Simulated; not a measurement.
# AlCu3: scans of the energy surface, part 3 of 3

The task, for AlCu3: break the symmetry and see whether a relaxation comes back.

DFT PBEsol, scalar-relativistic, plane waves, PAW. The steps go on from the part before.

### 8 Relaxing from there

File input.yaml:

```yaml
crystal:
  lattice:
    - [5.1407270496, 0.0, 0.0]
    - [-2.5703635248, 4.4520002189, 0.0]
    - [0.0, 0.0, 4.1787532214]
  atoms:
    - { symbol: Al, position: [0.7335584245, 0.3377592227, 0.1872621875] }
    - { symbol: Al, position: [0.3156642266, 0.629667067, 0.8230265457] }
    - { symbol: Cu, position: [0.2671323046, 0.1590249805, 0.7071768621] }
    - { symbol: Cu, position: [0.8202486903, 0.1845913038, 0.7259665169] }
    - { symbol: Cu, position: [0.7927165597, 0.6886592699, 0.7498292084] }
    - { symbol: Cu, position: [0.7666552855, 0.8525592551, 0.1401231534] }
    - { symbol: Cu, position: [0.179644731, 0.8566377465, 0.346884473] }
    - { symbol: Cu, position: [0.1243797779, 0.2911011545, 0.319731053] }
basis:
  ecutwfc: 420
kpoints:
  mp_grid: { grid: [12, 12, 8] }
hamiltonian:
  xc: pbesol
scf:
  occupations: { method: gaussian, width: 0.15 }
output:
  forces: true
  stress: true
  eigenvalues: true
relax:
  adjacent_minimum: "off"
  f_tol: 0.01
  max_steps: 80
  cell: { stress_tol: 0.1 }
```

Launch:

```
$ dft run input.yaml --threads 2 --pin off --max-ram 5120MiB --backend cpu --events-out ev --progress --plain --runs-dir out
```

Standard output:

```text
Warning: RAYON_NUM_THREADS=2 ignored (pool sized by the plan → 2); use --threads N
Engine: dft, x86_64-unknown-linux-gnu
Pseudopotentials: kind: paw
Pseudopotential: Al, paw, valence charge 3, recommended cutoff 420 eV (normal), Al.paw
Pseudopotential: Cu, paw, valence charge 19, recommended cutoff 420 eV (normal), Cu.paw
Functional definition: PBEsol
  exchange = pbesol_x
  correlation = pbesol_c
Crystal: 8 atoms, lattice volume = 95.637 Å³
Basis set: ecut = 420 eV, 1867 PW (Γ), exchange–correlation on 72×72×60 points (8 copies of the dense FFT grid, shifted against one another)
Bands: 72, of which v1, the nominal top of the filled ones, is band 60 counted from 1 (59 counted from 0)
Symmetry: 1 space group operations
Space group: P1 (ITA 1), of the structure as read, at distance tolerance 4.6e-5 Å
k-points: 580 of 1152 (time reversal used)
Non-local potential: Al, projectors of the file, l = 0: 2, l = 1: 2, l = 2: 1
Non-local potential: Cu, projectors of the file, l = 0: 3, l = 1: 2, l = 2: 3, l = 3: 1
PAW form: soft (Blöchl's): semilocal exchange-correlation on the pseudo side does not see the compensation charge
PAW frozen core: Al, regenerated for the run's functional, and the local potential with it (the file was generated under x = pbe(κ = 0.804, μ = 0.2195149727645171), c = pbe(β = 0.06672455060314922))
PAW frozen core: Cu, regenerated for the run's functional, and the local potential with it (the file was generated under x = pbe(κ = 0.804, μ = 0.2195149727645171), c = pbe(β = 0.06672455060314922))
PAW one-centre angular grid: Al, 110 points (default); XC on 64 Gauss nodes
PAW one-centre angular grid: Cu, 590 points (default); XC on 64 Gauss nodes
Initial density: superposition of atomic densities (neutral atoms: chi_scale 0, normalization atom), corrected by the library's trained network
Initial wavefunctions: pseudopotential atomic-orbital guess
Functional: x = pbesol(κ = 0.804, μ = 0.12345679012345678), c = pbesol(β = 0.046)
SCF iter   1: F=—  HF=-40577.944711 eV  |F-HF|=—  |Δ(HF+E_count)|=         —  Δρ=1.58e-2  dr2=1.28e-1  ethr=1.77e-3  ⟨swp⟩=5.3  Hψ=152009  notcnv=0  defer=178
preconditioner: auto → Kerker (q_TF=auto, 2.833 Å⁻¹)  [metal: Δε(μ)=0.001 eV  Ē_g=9.028 eV  σ=0.150 eV  W_gap=0.00  n_scr=32 (ndim 8)  ℏωp=32.2 eV  f_vac=0.000  D(μ)=2.70/eV (n_scr^D=20)]
SCF iter   2: F=—  HF=-40577.917553 eV  |F-HF|=—  |Δ(HF+E_count)|=   2.72e-2  Δρ=1.88e-3  dr2=2.61e-3  ethr=1.06e-4  ⟨swp⟩=2.0  Hψ=70980  notcnv=0  defer=1190
SCF iter   3: F=—  HF=-40577.916066 eV  |F-HF|=—  |Δ(HF+E_count)|=   1.49e-3  Δρ=1.92e-3  dr2=2.68e-3  ethr=2.18e-6  ⟨swp⟩=2.0  Hψ=59175  notcnv=0  defer=1190
SCF iter   4: F=—  HF=-40577.915350 eV  |F-HF|=—  |Δ(HF+E_count)|=   7.16e-4  Δρ=3.42e-4  dr2=1.41e-4  ethr=2.18e-6  ⟨swp⟩=2.1  Hψ=54713  notcnv=0  defer=1190
SCF iter   5: F=—  HF=-40577.915398 eV  |F-HF|=—  |Δ(HF+E_count)|=   4.78e-5  Δρ=3.52e-4  dr2=8.27e-5  ethr=1.18e-7  ⟨swp⟩=2.0  Hψ=59451  notcnv=0  defer=1190
SCF iter   6: F=—  HF=-40577.915369 eV  |F-HF|=—  |Δ(HF+E_count)|=   2.87e-5  Δρ=8.93e-5  dr2=8.31e-6  ethr=6.89e-8  ⟨swp⟩=2.0  Hψ=58412  notcnv=0  defer=1190
SCF iter   7: F=—  HF=-40577.915371 eV  |F-HF|=—  |Δ(HF+E_count)|=   1.40e-6  Δρ=2.05e-5  dr2=9.47e-7  ethr=6.92e-9  ⟨swp⟩=2.0  Hψ=59052  notcnv=0  defer=1190
SCF iter   8: F=—  HF=-40577.915370 eV  |F-HF|=—  |Δ(HF+E_count)|=   1.23e-7  Δρ=1.27e-5  dr2=1.01e-7  ethr=7.90e-10  ⟨swp⟩=2.0  Hψ=59778  notcnv=0  defer=1190
SCF iter   9: F=-40577.915370 eV  HF=-40577.915370 eV  |F-HF|=5.10e-8  |Δ(HF+E_count)|=   2.32e-8  Δρ=7.25e-6  dr2=3.99e-8  ethr=8.33e-11  ⟨swp⟩=8.6  Hψ=184663  notcnv=0
SCF 1 converged in 9 iterations: F = -40577.915370 eV  dr2 = 3.99e-8
relax step   1: F+E_penalty+E_count = -40577.91537031 eV  Δ(F+E_penalty+E_count) = +0.000e0 eV  max|allowed force component| = 7.683e0 eV/Å  Δτ_max = 0.0000 Å  P = +29.137 GPa  Ω = 95.637 Å³  (9 SCF iters, dr2 threshold 1.00e-7 eV, accepted)
Crystal: 8 atoms, lattice volume = 95.604 Å³
Basis set: ecut = 420 eV, 1871 PW (Γ), exchange–correlation on 72×72×60 points (8 copies of the dense FFT grid, shifted against one another)
Initial density: handed on by an earlier stage of this run
Initial wavefunctions: those handed on with the density
iter 1 solved again at ethr=3.29e-4 eV; its pass at ethr=3.10e-3 eV (dr2=3.95e-1 eV) is discarded
SCF iter   1: F=—  HF=-40581.541866 eV  |F-HF|=—  |Δ(HF+E_count)|=         —  Δρ=2.93e-2  dr2=3.95e-1  ethr=3.29e-4  ⟨swp⟩=1.5  Hψ=182290  notcnv=0
preconditioner: auto → Kerker (q_TF=auto, 2.834 Å⁻¹)  [metal: Δε(μ)=0.001 eV  Ē_g=8.890 eV  σ=0.150 eV  W_gap=0.00  n_scr=28 (ndim 8)  ℏωp=32.2 eV  f_vac=0.000  D(μ)=2.50/eV (n_scr^D=20)]
SCF iter   2: F=—  HF=-40581.435860 eV  |F-HF|=—  |Δ(HF+E_count)|=   1.06e-1  Δρ=1.35e-2  dr2=9.65e-2  ethr=3.29e-4  ⟨swp⟩=2.2  Hψ=65947  notcnv=0
SCF iter   3: F=—  HF=-40581.403075 eV  |F-HF|=—  |Δ(HF+E_count)|=   3.28e-2  Δρ=6.60e-3  dr2=3.02e-2  ethr=8.04e-5  ⟨swp⟩=2.0  Hψ=69896  notcnv=0
SCF iter   4: F=—  HF=-40581.396112 eV  |F-HF|=—  |Δ(HF+E_count)|=   6.96e-3  Δρ=1.25e-3  dr2=2.83e-3  ethr=2.51e-5  ⟨swp⟩=2.0  Hψ=59752  notcnv=0
SCF iter   5: F=—  HF=-40581.395497 eV  |F-HF|=—  |Δ(HF+E_count)|=   6.15e-4  Δρ=2.98e-4  dr2=1.09e-4  ethr=2.36e-6  ⟨swp⟩=2.3  Hψ=70130  notcnv=0
SCF iter   6: F=—  HF=-40581.395483 eV  |F-HF|=—  |Δ(HF+E_count)|=   1.36e-5  Δρ=2.88e-4  dr2=5.40e-5  ethr=9.09e-8  ⟨swp⟩=2.0  Hψ=74900  notcnv=0
SCF iter   7: F=—  HF=-40581.395472 eV  |F-HF|=—  |Δ(HF+E_count)|=   1.09e-5  Δρ=1.09e-4  dr2=9.45e-6  ethr=4.50e-8  ⟨swp⟩=2.0  Hψ=72060  notcnv=0
SCF iter   8: F=-40581.395469 eV  HF=-40581.395470 eV  |F-HF|=1.06e-6  |Δ(HF+E_count)|=   2.16e-6  Δρ=2.72e-5  dr2=7.56e-7  ethr=6.67e-10  ⟨swp⟩=5.9  Hψ=203502  notcnv=0
SCF 2 converged in 8 iterations: F = -40581.395469 eV  dr2 = 7.56e-7
relax step   2: F+E_penalty+E_count = -40581.39546903 eV  Δ(F+E_penalty+E_count) = -3.480e0 eV  max|allowed force component| = 2.824e0 eV/Å  Δτ_max = 0.1536 Å  P = +11.363 GPa  Ω = 95.604 Å³  energy of the carried Pulay correction = +2.198e-5 eV  (8 SCF iters, dr2 threshold 8.00e-7 eV, accepted)
Crystal: 8 atoms, lattice volume = 92.858 Å³
Basis set: ecut = 420 eV, 1811 PW (Γ), exchange–correlation on 72×72×60 points (8 copies of the dense FFT grid, shifted against one another)
iter 1 solved again at ethr=6.43e-4 eV; its pass at ethr=3.10e-3 eV (dr2=7.71e-1 eV) is discarded
SCF iter   1: F=—  HF=-40582.995823 eV  |F-HF|=—  |Δ(HF+E_count)|=         —  Δρ=3.97e-2  dr2=7.77e-1  ethr=6.43e-4  ⟨swp⟩=1.4  Hψ=186488  notcnv=0
preconditioner: auto → Kerker (q_TF=auto, 2.847 Å⁻¹)  [metal: Δε(μ)=0.001 eV  Ē_g=8.959 eV  σ=0.150 eV  W_gap=0.00  n_scr=30 (ndim 8)  ℏωp=32.7 eV  f_vac=0.000  D(μ)=2.62/eV (n_scr^D=20)]
SCF iter   2: F=—  HF=-40582.809105 eV  |F-HF|=—  |Δ(HF+E_count)|=   1.87e-1  Δρ=1.62e-2  dr2=1.48e-1  ethr=6.43e-4  ⟨swp⟩=2.2  Hψ=66644  notcnv=0
SCF iter   3: F=—  HF=-40582.753798 eV  |F-HF|=—  |Δ(HF+E_count)|=   5.53e-2  Δρ=8.21e-3  dr2=5.07e-2  ethr=1.23e-4  ⟨swp⟩=2.1  Hψ=73377  notcnv=0  defer=2391
SCF iter   4: F=—  HF=-40582.742332 eV  |F-HF|=—  |Δ(HF+E_count)|=   1.15e-2  Δρ=1.84e-3  dr2=4.89e-3  ethr=4.22e-5  ⟨swp⟩=2.2  Hψ=65903  notcnv=0  defer=2391
SCF iter   5: F=—  HF=-40582.741198 eV  |F-HF|=—  |Δ(HF+E_count)|=   1.13e-3  Δρ=7.46e-4  dr2=4.08e-4  ethr=4.08e-6  ⟨swp⟩=2.0  Hψ=69125  notcnv=0  defer=2391
SCF iter   6: F=—  HF=-40582.741176 eV  |F-HF|=—  |Δ(HF+E_count)|=   2.20e-5  Δρ=3.65e-4  dr2=1.17e-4  ethr=3.40e-7  ⟨swp⟩=2.0  Hψ=71660  notcnv=0  defer=2391
SCF iter   7: F=—  HF=-40582.741164 eV  |F-HF|=—  |Δ(HF+E_count)|=   1.18e-5  Δρ=1.61e-4  dr2=2.55e-5  ethr=9.76e-8  ⟨swp⟩=2.0  Hψ=58927  notcnv=0  defer=2391
SCF iter   8: F=—  HF=-40582.741158 eV  |F-HF|=—  |Δ(HF+E_count)|=   6.20e-6  Δρ=2.73e-5  dr2=1.18e-6  ethr=2.12e-8  ⟨swp⟩=2.0  Hψ=59272  notcnv=0  defer=2391
SCF iter   9: F=-40582.741157 eV  HF=-40582.741157 eV  |F-HF|=2.29e-7  |Δ(HF+E_count)|=   3.33e-7  Δρ=1.55e-5  dr2=1.67e-7  ethr=6.67e-10  ⟨swp⟩=9.2  Hψ=206757  notcnv=0
SCF 3 converged in 9 iterations: F = -40582.741157 eV  dr2 = 1.67e-7
relax step   3: F+E_penalty+E_count = -40582.74115705 eV  Δ(F+E_penalty+E_count) = -1.346e0 eV  max|allowed force component| = 1.486e0 eV/Å  Δτ_max = 0.1677 Å  P = +7.896 GPa  Ω = 92.858 Å³  energy of the carried Pulay correction = +1.862e-3 eV  (9 SCF iters, dr2 threshold 8.00e-7 eV, accepted)
[... 13 lines left out ...]
relax step   4: F+E_penalty+E_count = -40583.19063297 eV  Δ(F+E_penalty+E_count) = -4.495e-1 eV  max|allowed force component| = 6.784e-1 eV/Å  Δτ_max = 0.2000 Å  P = +1.817 GPa  Ω = 95.025 Å³  energy of the carried Pulay correction = +4.054e-4 eV  (8 SCF iters, dr2 threshold 8.00e-7 eV, accepted)
[... 13 lines left out ...]
relax step   5: F+E_penalty+E_count = -40583.34385604 eV  Δ(F+E_penalty+E_count) = -1.532e-1 eV  max|allowed force component| = 2.504e-2 eV/Å  Δτ_max = 0.1566 Å  P = +0.168 GPa  Ω = 95.582 Å³  energy of the carried Pulay correction = +3.623e-5 eV  (8 SCF iters, dr2 threshold 8.00e-7 eV, accepted)
[... 11 lines left out ...]
relax step   6: F+E_penalty+E_count = -40583.34993077 eV  Δ(F+E_penalty+E_count) = -6.075e-3 eV  max|allowed force component| = 2.482e-3 eV/Å  Δτ_max = 0.0185 Å  P = -0.003 GPa  Ω = 95.672 Å³  energy of the carried Pulay correction = -2.282e-5 eV  (6 SCF iters, dr2 threshold 8.00e-7 eV, accepted)
[... 11 lines left out ...]
relax step   7: F+E_penalty+E_count = -40583.34994875 eV  Δ(F+E_penalty+E_count) = -1.798e-5 eV  max|allowed force component| = 2.513e-3 eV/Å  Δτ_max = 0.0000 Å  P = -0.020 GPa  Ω = 95.672 Å³  stress off target by 1.01e-1 GPa  SCF on the basis re-selected at this cell (its energy is not comparable with the rows above)  (6 SCF iters)
[... 12 lines left out ...]
relax step   8: F+E_penalty+E_count = -40583.34999881 eV  Δ(F+E_penalty+E_count) = -5.006e-5 eV  max|allowed force component| = 5.013e-4 eV/Å  Δτ_max = 0.0017 Å  P = -0.002 GPa  Ω = 95.660 Å³  energy of the carried Pulay correction = +6.042e-6 eV  (6 SCF iters, dr2 threshold 2.53e-8 eV, accepted)
iter 1 solved again at ethr=2.25e-8 eV; its pass at ethr=3.10e-3 eV (dr2=2.71e-5 eV) is discarded
SCF iter   1: F=—  HF=-40583.350053 eV  |F-HF|=—  |Δ(HF+E_count)|=         —  Δρ=9.07e-5  dr2=1.62e-7  ethr=2.25e-8  ⟨swp⟩=3.0  Hψ=254521  notcnv=0
SCF iter   2: F=—  HF=-40583.349992 eV  |F-HF|=—  |Δ(HF+E_count)|=   6.12e-5  Δρ=4.61e-5  dr2=4.22e-8  ethr=1.35e-10  ⟨swp⟩=2.0  Hψ=71112  notcnv=0
iter 3 did not close the SCF: its close was put off for the readings that it lacked (scf_convergence_deferred on its scf_iter line)
SCF iter   3: F=-40583.349992 eV  HF=-40583.349992 eV  |F-HF|=3.42e-10  |Δ(HF+E_count)|=   4.31e-8  Δρ=6.96e-7  dr2=2.53e-10  ethr=3.51e-11  ⟨swp⟩=1.0  Hψ=41760  notcnv=0
iter 4 did not close the SCF: its close was put off for the readings that it lacked (scf_convergence_deferred on its scf_iter line)
SCF iter   4: F=-40583.349992 eV  HF=-40583.349992 eV  |F-HF|=7.28e-12  |Δ(HF+E_count)|=  3.64e-11  Δρ=1.85e-7  dr2=2.13e-11  ethr=1.00e-12  ⟨swp⟩=1.6  Hψ=47048  notcnv=0
iter 5 did not close the SCF: its close was put off for the readings that it lacked (scf_convergence_deferred on its scf_iter line)
SCF iter   5: F=-40583.349992 eV  HF=-40583.349992 eV  |F-HF|=1.46e-11  |Δ(HF+E_count)|=  7.28e-12  Δρ=1.04e-7  dr2=8.87e-12  ethr=1.00e-12  ⟨swp⟩=1.0  Hψ=41760  notcnv=0
iter 6 did not close the SCF: its close was put off for the readings that it lacked (scf_convergence_deferred on its scf_iter line)
SCF iter   6: F=-40583.349992 eV  HF=-40583.349992 eV  |F-HF|=7.28e-12  |Δ(HF+E_count)|=  7.28e-12  Δρ=1.66e-8  dr2=3.08e-13  ethr=1.00e-12  ⟨swp⟩=1.0  Hψ=41760  notcnv=0
SCF iter   7: F=-40583.349992 eV  HF=-40583.349992 eV  |F-HF|=0.00e0  |Δ(HF+E_count)|=    0.00e0  Δρ=7.03e-9  dr2=3.74e-14  ethr=1.00e-12  ⟨swp⟩=1.2  Hψ=86508  notcnv=0
SCF 9 converged in 7 iterations: F = -40583.349992 eV  dr2 = 3.74e-14
relax step   9: F+E_penalty+E_count = -40583.34999198 eV  Δ(F+E_penalty+E_count) = +6.827e-6 eV  max|allowed force component| = 5.051e-4 eV/Å  Δτ_max = 0.0000 Å  P = -0.002 GPa  Ω = 95.660 Å³  stress off target by 1.12e-2 GPa  SCF on the basis re-selected at this cell (its energy is not comparable with the rows above)  (7 SCF iters)
basis re-selected at this cell: Δ(F+E_penalty+E_count) = +6.827e-6 eV, ΔP = +0.000 GPa vs the last step (what re-selecting the basis moved, of the pressure what is left beyond the Pulay correction that the steps carried, after the strain that the cell walked since its last selection, with what the two solves' SCF thresholds leave and, on support functions, any second-order correction that the steps lacked; it is no measure of the basis error at this ecutwfc). This SCF's stress stands 1.12e-2 GPa from its target on what of the cell is left free (relax.cell.stress_tol is 1.00e-1 GPa) and its largest allowed force component is 5.05e-4 eV/Å (relax.f_tol is 1.00e-2 eV/Å): within both
SCF converged after 7 iterations
Free energy (F): -40583.349992 eV
Harris-Foulkes:  -40583.349992 eV  (|F-HF|=0.00e0)
Internal energy: -40583.317537 eV  (E = F + TS)
E sigma→0 (E₀):  -40583.333764 eV
Entropy (-TS):   -0.032455 eV (-4.057 meV/atom)
Fermi energy:    15.449825 eV
--- Per-component energies (eV) ---
  E_band       = -2303.050315
  E_kinetic    = 1852.979352
  E_local      = -27933.357344  (includes V_loc(G=0)·N_el)
  E_nonlocal   = 2358.795200
  E_hartree    = 12431.884914
  E_xc         = -618.560358
  E_vxc        = -758.075330  (∫ρ·V_xc dr)
  E_paw        = -10658.346686  (= ΣΔE_a)
  E_vpaw       = -2687.163584  (= ΣTr[D̂ρ^β])
  E_aug_tail   = 0.001535  (compensation charges beyond the density's cutoff)
  E_ewald      = -18017.989642
  E_core_change = 1.275491  (= ΣΔE_core)
  E_smearing   = -0.032455  (= −TS)
  E_closure    = 0.000000  (closes the sum)
  Σ components = -40583.349992   (vs F -40583.349992, Δ=0.00e0)
--- Forces (eV/Å), atoms counted from 1 ---
  atom   1  Al    -0.00010628    -0.00010499     0.00002703
  atom   2  Al     0.00014195     0.00008977    -0.00004070
  atom   3  Cu     0.00050507     0.00030937    -0.00012112
  atom   4  Cu    -0.00031338     0.00031979     0.00005266
  atom   5  Cu     0.00005025    -0.00036110     0.00002114
  atom   6  Cu    -0.00048049    -0.00033503     0.00002557
  atom   7  Cu     0.00031025    -0.00028322     0.00002866
  atom   8  Cu    -0.00010737     0.00036540     0.00000677
  max |Σ_I F_I| component: 5.04e-9 eV/Å
--- Stress (GPa, compression-positive) ---
        0.003227       0.000959       0.001240
        0.000959       0.002039      -0.000102
        0.001240      -0.000102      -0.011122
  P = ⅓ Tr σ = -0.0020 GPa (-0.020 kbar)
--- Band table (eV; the first three rows and the last of 580) ---
  k-point 0: bands = ["-97.4216", "-97.4130", "-97.4129", "-97.4124", "-97.4084", "-97.4083", "-54.9801", "-54.9800", "-54.9781", "-54.9702", "-54.9701", "-54.9589", "-54.9527", "-54.9526", "-54.9427", "-54.9335", "-54.9272", "-54.9169", "-54.9168", "-54.9052", "-54.8717", "-54.8716", "-54.8680", "-54.8680", "4.6668", "9.1117", "10.2316", "10.2317", "10.3320", "10.4177", "10.4560", "10.7357", "10.7357", "11.0897", "11.0898", "11.1227", "11.1230", "11.7325", "11.7448", "11.7544", "11.8684", "11.8686", "12.0160", "12.0163", "12.4506", "12.4508", "12.5383", "12.5385", "12.7217", "12.7218", "12.7497", "12.7500", "12.8647", "13.2199", "13.2554", "13.3186", "13.6128", "14.1349", "14.1349", "14.6678", "15.3938", "15.3945", "17.0649", "20.2292", "21.1277", "21.1279", "21.2467", "21.2469", "22.2817", "22.6209", "22.6212", "23.4684"]
  k-point 1: bands = ["-97.4213", "-97.4128", "-97.4128", "-97.4127", "-97.4086", "-97.4085", "-54.9821", "-54.9820", "-54.9760", "-54.9719", "-54.9719", "-54.9579", "-54.9489", "-54.9488", "-54.9429", "-54.9345", "-54.9271", "-54.9168", "-54.9167", "-54.9072", "-54.8716", "-54.8715", "-54.8682", "-54.8681", "4.8047", "9.0263", "10.1816", "10.2662", "10.2662", "10.3800", "10.5339", "10.7381", "10.7381", "11.0516", "11.0518", "11.1416", "11.1417", "11.4327", "11.8022", "12.0167", "12.0169", "12.0719", "12.0721", "12.1095", "12.3748", "12.4354", "12.4357", "12.4847", "12.4848", "12.7487", "12.7489", "12.7809", "12.7810", "13.1678", "13.2426", "13.3155", "13.6500", "14.0554", "14.0554", "14.7225", "15.3429", "15.3435", "17.9490", "19.6600", "20.1223", "20.1223", "20.4028", "20.4031", "21.3514", "23.7877", "23.7879", "24.3065"]
  k-point 2: bands = ["-97.4203", "-97.4137", "-97.4123", "-97.4122", "-97.4091", "-97.4090", "-54.9853", "-54.9852", "-54.9763", "-54.9762", "-54.9701", "-54.9552", "-54.9441", "-54.9407", "-54.9407", "-54.9373", "-54.9268", "-54.9174", "-54.9173", "-54.9122", "-54.8713", "-54.8712", "-54.8686", "-54.8685", "5.2139", "8.6359", "9.8306", "10.1790", "10.3442", "10.3443", "10.6883", "10.6884", "10.8307", "11.0363", "11.0363", "11.2711", "11.2712", "11.2843", "11.7998", "11.9412", "12.0592", "12.0594", "12.3209", "12.3746", "12.3748", "12.3944", "12.3946", "12.4881", "12.4883", "12.7535", "12.7538", "12.9422", "12.9424", "12.9835", "13.2486", "13.3066", "13.8114", "13.8114", "13.8395", "14.7516", "15.1560", "15.1566", "18.7688", "18.9321", "18.9323", "19.2097", "19.2102", "19.7012", "20.2223", "25.3567", "25.3570", "26.0043"]
  k-point 579: bands = ["-97.4149", "-97.4149", "-97.4127", "-97.4127", "-97.4106", "-97.4106", "-54.9843", "-54.9843", "-54.9749", "-54.9749", "-54.9569", "-54.9569", "-54.9453", "-54.9453", "-54.9272", "-54.9271", "-54.9226", "-54.9226", "-54.9080", "-54.9080", "-54.8917", "-54.8917", "-54.8716", "-54.8716", "8.1460", "8.1461", "8.6625", "8.6626", "10.4169", "10.4169", "10.6378", "10.6378", "11.0809", "11.0809", "11.3007", "11.3007", "11.4304", "11.4305", "11.5744", "11.5744", "11.7381", "11.7381", "11.8554", "11.8554", "12.2734", "12.2734", "12.3170", "12.3170", "12.4187", "12.4187", "12.6747", "12.6747", "12.7825", "12.7825", "13.1125", "13.1126", "13.1548", "13.1549", "14.5276", "14.5276", "14.7974", "14.7974", "20.7532", "20.7535", "21.4797", "21.4799", "21.6856", "21.6857", "22.4652", "22.4656", "24.5626", "24.5629"]
--- Relaxed structure (7 steps of the walk, 7 accepted, 2 SCFs on fresh bases) ---
  F+E_penalty+E_count = -40583.34999198 eV   max|allowed force component| = 5.051e-4 eV/Å   (the final SCF, on the basis selected at the relaxed cell)
  cell:  # Å, volume = 95.6598 Å³
    - [5.141496706401793, -0.00010751009951011261, -7.42039466150743e-5]
    - [-2.570841459678236, 4.452862774124115, 4.197512495734753e-5]
    - [-6.031831255901102e-5, 4.5740559644553055e-6, 4.1783604484096175]
  atoms:
    - { symbol: Al, position: [0.6666845936789224, 0.33334499327350436, 0.24999923329542026] }
    - { symbol: Al, position: [0.33331491513591804, 0.6666554321224988, 0.7500011160487243] }
    - { symbol: Cu, position: [0.33057025848540866, 0.16528306573219032, 0.7500043671429083] }
    - { symbol: Cu, position: [0.8346915073583578, 0.16528064018572983, 0.7499975008940704] }
    - { symbol: Cu, position: [0.8346921713572508, 0.6694051917513199, 0.7499983824891016] }
    - { symbol: Cu, position: [0.6694296043143729, 0.8347180008405833, 0.24999826072204495] }
    - { symbol: Cu, position: [0.16530784228553433, 0.8347180954179175, 0.2500002782160889] }
    - { symbol: Cu, position: [0.16530910748423414, 0.33059458067625513, 0.2500008611916414] }
```

It took 11 min on 2 threads of AMD EPYC 9R45 (Zen 5), shared host; peak memory 2.7 GiB.

Relaxation path:

```
step  E - E(step 1) (eV/cell)  largest force component (eV/Å)  pressure (GPa)  volume (Å³)
   1                   0.0000                          7.6835           29.14        95.64
   2                  -3.4801                          2.8236           11.36        95.60
   3                  -4.8258                          1.4862            7.90        92.86
   4                  -5.2753                          0.6784            1.82        95.03
   5                  -5.4285                          0.0250            0.17        95.58
   6                  -5.4346                          0.0025            0.00        95.67
   7                  -5.4346                          0.0025           -0.02        95.67
   8                  -5.4346                          0.0005            0.00        95.66
   9                  -5.4346                          0.0005            0.00        95.66
```

Step 1 is the start. Steps 7, 9 each repeat the geometry before them on a plane-wave basis chosen anew, so the energy can jump there without any move.

|  | before | after | change |
| --- | --- | --- | --- |
| a (Å) | 5.141 | 5.141 | 0.0 % |
| b (Å) | 5.141 | 5.142 | 0.0 % |
| c (Å) | 4.179 | 4.178 | 0.0 % |
| volume (Å³/atom) | 11.95 | 11.96 | 0.0 % |
| shortest distance (Å) | 1.871 | 2.550 | +36.3 % |
| space group (0.01 Å) | P1 | P6_3/mmc | changed |

### 9 Outcome

What follows sums up all 3 parts. Changes of volume or cell count from the first structure of part 1.

```
                                                                           quantity                                            value
                  cost of the disturbance (test of stability by relaxation, step 3)                                    87.4 meV/atom
end of the relaxation, from the reference (test of stability by relaxation, step 3)                                    -0.0 meV/atom
                        final space group (test of stability by relaxation, step 3)  P6_3/mmc (tolerance 0.05 Å; reference P6_3/mmc)
                    cost of the disturbance (symmetry broken, then relaxed, step 6)                                   679.3 meV/atom
  end of the relaxation, from the reference (symmetry broken, then relaxed, step 6)                                    -0.0 meV/atom
                          final space group (symmetry broken, then relaxed, step 6)  P6_3/mmc (tolerance 0.05 Å; reference P6_3/mmc)
                              volume change (symmetry broken, then relaxed, step 6)                                          +0.02 %
```

**Reading.** Test of stability by relaxation, step 3: it comes back to the reference (within 1.5 meV/atom), so the structure resists this disturbance. Symmetry broken, then relaxed, step 6: it comes back to the reference (within 1.5 meV/atom), so the structure resists this disturbance.
